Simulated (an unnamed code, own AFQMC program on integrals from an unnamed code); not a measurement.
# The cobalt atom (quartet): AFQMC on the coupled-cluster ladder, def2-TZVP

How near does AFQMC come to the top of the ladder for the cobalt atom (quartet)?

Computed with the unnamed code, Gaussian basis, and an in-house AFQMC program on its integrals; all values are calculated. Level: def2-TZVP, frozen cores.

To be run: PBE (unrestricted); CCSD(T) on UHF; CCSDT(Q) on UHF; r2SCAN (unrestricted); PBE0 (unrestricted); B3LYP (unrestricted); wB97M-V (unrestricted); B2PLYP (unrestricted); Phaseless AFQMC, CISD trial on UHF; Phaseless AFQMC, single-determinant trial on UHF; Free-projection AFQMC, CISD trial on UHF.

**1. The atom**

A free atom, in its lowest state of this spin that the program finds.

1 atom, charge 0, spin multiplicity 4.

**2. PBE (unrestricted)**

Contents of in.yaml:

```yaml
crystal:
  periodic: [false, false, false]
  atoms:
    - {symbol: Co, position_ang: [0.000000, 0.000000, 0.000000]}
basis:
  gaussian: {orbitals: def2-TZVP}
magnetization: {spin_polarized: true, initial_magnetization: 3}
hamiltonian: {xc: {name: PBE}}
output: {orbitals: {seedname: orbitals}}
```

Started as:

```bash
$ dft run in.yaml --threads 1 --pin off --events-out ev --progress --plain --max-ram 5632MiB --backend cpu
```

Output:

```text
Functional definition: PBE
  name "PBE"
  cite "Perdew, Burke & Ernzerhof, Phys. Rev. Lett. 77, 3865 (1996) doi:10.1103/PhysRevLett.77.3865"
  parent pbe
  parameter kappa = 0.804
  parameter beta = 0.06672455060314922
  exchange = pbe_x(kappa = kappa, mu = beta*pi^2/3)
  correlation = pbe_c(beta = beta)
439 factors; their error is unknown
mean field evaluation 1: about -37612.1183 eV, gradient 5.6e1 eV
mean field evaluation 2: about -37314.2681 eV, gradient 2.6e2 eV
mean field evaluation 4: about -37614.1281 eV, gradient 4.5e1 eV
mean field evaluation 8: about -37619.0319 eV, gradient 1.1e1 eV
mean field evaluation 16: about -37619.3076 eV, gradient 1.5e0 eV
mean field evaluation 32: about -37619.3112 eV, gradient 2.3e-5 eV
mean field evaluation 64: about -37618.3873 eV, gradient 8.6e0 eV
mean field evaluation 96: about -37619.0554 eV, gradient 2.4e0 eV
mean field evaluation 128: about -37619.3112 eV, gradient 4.9e-4 eV
mean field evaluation 160: about -37619.2919 eV, gradient 1.9e0 eV
mean field evaluation 192: about -37619.3036 eV, gradient 4.3e-1 eV
mean field evaluation 224: about -37619.3103 eV, gradient 2.8e-2 eV
mean field evaluation 256: about -37619.0930 eV, gradient 1.3e0 eV
mean field -37619.31124431 eV, -1382.4841889435 hartree, gradient 7.6e-7 eV, S^2 3.751176; 11 other end points of the search recorded, 0 dependent functions left out
reference -37619.31127294 eV, -1382.4841899954 hartree; 15, 12 occupied and 30, 33 virtual orbitals, 439 factors
Total energy: -37619.31127294 eV, -1382.4841899954 hartree
```

Wall time 9 s (1 thread of AMD EPYC 7R13 (Zen 3), shared host); peak memory 1.6 GiB.

From the report: ⟨S²⟩ of the determinant 3.751 (pure quartet: 3.75).

**3. CCSD(T) on UHF**

Edit in.yaml of step 2 so:

```diff
@@ -7,3 +7,2 @@
 magnetization: {spin_polarized: true, initial_magnetization: 3}
-hamiltonian: {xc: {name: PBE}}
-output: {orbitals: {seedname: orbitals}}
+correlation: {method: ccsd_t, electrons: outside_noble_gas, hamiltonian_folder: ham}
```

Started as:

```bash
$ dft run in.yaml --threads 1 --pin off --events-out ev --progress --plain --max-ram 16896MiB --backend cuda --devices 0, --max-vram 18GiB
```

Output (excerpt; [...] marks lines left out):

```text
Functional definition: HF
  name "HF"
  cite "Fock, Z. Phys. 61, 126 (1930) doi:10.1007/BF01340294"
  parent pbe
[...]
302 factors; integrals over basis functions are off by at most 7.1e-5 eV
[...]
mean field -37589.67734553 eV, -1381.3951632499 hartree, gradient 2.3e-6 eV, S^2 3.759510; 18 other end points of the search recorded, 0 dependent functions left out
determinant -37589.67734553 eV, -1381.3951632499 hartree, with singles and doubles -37595.24119475 eV, -1381.5996309375 hartree
determinant -37589.23472191 eV, -1381.3788971316 hartree, with singles and doubles -37594.95116447 eV, -1381.5889725213 hartree
determinant -37588.06134148 eV, -1381.3357761963 hartree, with singles and doubles -37594.51034861 eV, -1381.5727728371 hartree
determinant -37587.93059363 eV, -1381.3309713013 hartree, with singles and doubles -37593.81974793 eV, -1381.5473937301 hartree
[...]
determinant -37584.54466943 eV, -1381.2065408821 hartree, with singles and doubles -37589.92574642 eV, -1381.4042918140 hartree
determinant -37584.38744421 eV, -1381.2007629619 hartree, with singles and doubles -37590.75313275 eV, -1381.4346977010 hartree
determinant -37589.67734553 eV, -1381.3951632499 hartree, with singles and doubles -37595.24198396 eV, -1381.5996599403 hartree
determinant -37589.23472191 eV, -1381.3788971316 hartree, with singles and doubles -37594.98296011 eV, -1381.5901409894 hartree
9 core orbitals not correlated: weight in the atoms' cores, before any rotation towards them, 1.000 or more for the frozen orbitals, at most 0.000 for the correlated occupied ones
reference -37589.67734553 eV, -1381.3951632499 hartree; 6, 3 occupied and 30, 33 virtual orbitals, 302 factors
second order -5.32776820 eV of doubles, -0.00000000 eV of singles
cycle   1  -5.56463838 eV  change    4.2e-8 eV  update   7.4e-7
perturbative correction -0.13764713 eV, -0.0050584386 hartree
Total energy: -37595.37963104 eV, -1381.6047183773 hartree
```

Run time: 12 s. Hardware: 1 × NVIDIA H100 80GB HBM3 with 1 thread of AMD EPYC 7R13 (Zen 3), shared host; peak host memory 1.6 GiB.

From the report: ⟨S²⟩ of the determinant 3.760 (pure quartet: 3.75); correlation -5.7023 eV; T1 0.019; largest double amplitude 0.09.

This run also writes the integrals to the folder ham.

**4. CCSDT(Q) on UHF**

Contents of in.yaml:

```yaml
crystal:
  periodic: [false, false, false]
  atoms:
    - {symbol: Co, position_ang: [0.000000, 0.000000, 0.000000]}
basis:
  gaussian: {orbitals: def2-TZVP}
magnetization: {spin_polarized: true, initial_magnetization: 3}
correlation: {method: ccsdt_q, electrons: outside_noble_gas}
```

The command is unchanged.

Output (excerpt; [...] marks lines left out):

```text
Functional definition: HF
  name "HF"
  cite "Fock, Z. Phys. 61, 126 (1930) doi:10.1007/BF01340294"
  parent pbe
[...]
448 factors; integrals over basis functions are off by at most 3.7e-8 eV
[...]
mean field -37589.67734614 eV, -1381.3951632723 hartree, gradient 2.7e-6 eV, S^2 3.759510; 17 other end points of the search recorded, 0 dependent functions left out
determinant -37589.67734614 eV, -1381.3951632723 hartree, with singles and doubles -37595.24118177 eV, -1381.5996304605 hartree
determinant -37589.23472249 eV, -1381.3788971530 hartree, with singles and doubles -37594.95114919 eV, -1381.5889719595 hartree
determinant -37588.06134224 eV, -1381.3357762244 hartree, with singles and doubles -37594.51035737 eV, -1381.5727731589 hartree
determinant -37587.93059417 eV, -1381.3309713213 hartree, with singles and doubles -37593.81973366 eV, -1381.5473932056 hartree
[...]
determinant -37584.38746129 eV, -1381.2007635895 hartree, with singles and doubles -37590.75315801 eV, -1381.4346986291 hartree
determinant -37589.67734614 eV, -1381.3951632723 hartree, with singles and doubles -37595.24197118 eV, -1381.5996594707 hartree
determinant -37589.23472249 eV, -1381.3788971530 hartree, with singles and doubles -37594.98294690 eV, -1381.5901405040 hartree
9 core orbitals not correlated: weight in the atoms' cores, before any rotation towards them, 1.000 or more for the frozen orbitals, at most 0.000 for the correlated occupied ones
reference -37589.67734614 eV, -1381.3951632723 hartree; 6, 3 occupied and 30, 33 virtual orbitals, 448 factors
second order -5.32777586 eV of doubles, -0.00000000 eV of singles
cycle   1  -5.34859348 eV  change   -2.1e-2 eV  update   7.8e-2
[...]
cycle  23  -5.71328481 eV  change   -1.1e-8 eV  update   9.7e-7
perturbative correction -0.00307827 eV, -0.0001131245 hartree
Total energy: -37595.39370922 eV, -1381.6052357408 hartree
```

Run time: 13 s. Hardware: 1 × NVIDIA H100 80GB HBM3 with 1 thread of AMD EPYC 7R13 (Zen 3), shared host; peak host memory 1.6 GiB.

From the report: ⟨S²⟩ of the determinant 3.760 (pure quartet: 3.75); correlation -5.7164 eV; T1 0.020; largest double amplitude 0.13.

**5. r2SCAN (unrestricted)**

Edit in.yaml of step 4 so:

```diff
@@ -7,2 +7,2 @@
 magnetization: {spin_polarized: true, initial_magnetization: 3}
-correlation: {method: ccsdt_q, electrons: outside_noble_gas}
+hamiltonian: {xc: {name: r2SCAN}}
```

Started as:

```bash
$ dft run in.yaml --threads 1 --pin off --events-out ev --progress --plain --max-ram 5632MiB --backend cpu
```

Output (excerpt; [...] marks lines left out):

```text
Functional definition: r2SCAN
  name "r2SCAN"
  cite "Furness, Kaplan, Ning, Perdew & Sun, J. Phys. Chem. Lett. 11, 8208 (2020) doi:10.1021/acs.jpclett.0c02405"
  cite "Furness, Kaplan, Ning, Perdew & Sun, J. Phys. Chem. Lett. 11, 9248 (2020) doi:10.1021/acs.jpclett.0c03077"
  parent r2scan
[...]
439 factors; their error is unknown
[...]
mean field -37625.28472688 eV, -1382.7037103788 hartree, gradient 2.4e-6 eV, S^2 3.751024; 23 other end points of the search recorded, 0 dependent functions left out
reference -37625.28474279 eV, -1382.7037109637 hartree; 15, 12 occupied and 30, 33 virtual orbitals, 439 factors
Total energy: -37625.28474279 eV, -1382.7037109637 hartree
```

Wall time 37 s (1 thread of AMD EPYC 7R13 (Zen 3), shared host); peak memory 1.6 GiB.

From the report: ⟨S²⟩ of the determinant 3.751 (pure quartet: 3.75).

**6. PBE0 (unrestricted)**

Edit in.yaml of step 5 so:

```diff
@@ -7,2 +7,3 @@
 magnetization: {spin_polarized: true, initial_magnetization: 3}
-hamiltonian: {xc: {name: r2SCAN}}
+hamiltonian: {xc: {name: PBE0}}
+output: {orbitals: {seedname: orbitals}}
```

The command is unchanged.

Output (excerpt; [...] marks lines left out):

```text
Functional definition: PBE0
  name "PBE0"
  cite "Adamo & Barone, J. Chem. Phys. 110, 6158 (1999) doi:10.1063/1.478522"
  cite "Perdew, Burke & Ernzerhof, Phys. Rev. Lett. 77, 3865 (1996) doi:10.1103/PhysRevLett.77.3865"
  parent pbe
[...]
302 factors; integrals over basis functions are off by at most 7.1e-5 eV
[...]
mean field -37619.48899050 eV, -1382.4907209954 hartree, gradient 2.7e-6 eV, S^2 3.750557; 4 other end points of the search recorded, 0 dependent functions left out
reference -37619.48901464 eV, -1382.4907218824 hartree; 15, 12 occupied and 30, 33 virtual orbitals, 302 factors
Total energy: -37619.48901464 eV, -1382.4907218824 hartree
```

It took 1.7 s on 1 thread of AMD EPYC 7R13 (Zen 3), shared host; peak memory 1.6 GiB.

From the report: ⟨S²⟩ of the determinant 3.751 (pure quartet: 3.75).

**7. B3LYP (unrestricted)**

Edit in.yaml of step 6 so:

```diff
@@ -7,3 +7,2 @@
 magnetization: {spin_polarized: true, initial_magnetization: 3}
-hamiltonian: {xc: {name: PBE0}}
-output: {orbitals: {seedname: orbitals}}
+hamiltonian: {xc: {name: B3LYP}}
```

Same command.

Output (excerpt; [...] marks lines left out):

```text
Functional definition: B3LYP
  name "B3LYP"
  cite "Stephens, Devlin, Chabalowski & Frisch, J. Phys. Chem. 98, 11623 (1994) doi:10.1021/j100096a001"
  cite "Becke, Phys. Rev. A 38, 3098 (1988) doi:10.1103/PhysRevA.38.3098"
  cite "Lee, Yang & Parr, Phys. Rev. B 37, 785 (1988) doi:10.1103/PhysRevB.37.785"
  cite "Vosko, Wilk & Nusair, Can. J. Phys. 58, 1200 (1980) doi:10.1139/p80-159"
[...]
302 factors; integrals over basis functions are off by at most 7.1e-5 eV
[...]
mean field -37626.99019607 eV, -1382.7663852155 hartree, gradient 2.4e-6 eV, S^2 3.751436; 5 other end points of the search recorded, 0 dependent functions left out
reference -37626.99035032 eV, -1382.7663908841 hartree; 15, 12 occupied and 30, 33 virtual orbitals, 302 factors
Total energy: -37626.99035032 eV, -1382.7663908841 hartree
```

Run time: 2.6 s. Hardware: 1 thread of AMD EPYC 7R13 (Zen 3), shared host; peak memory 1.6 GiB.

From the report: ⟨S²⟩ of the determinant 3.751 (pure quartet: 3.75).

(Part 1 of 2 ends here.)
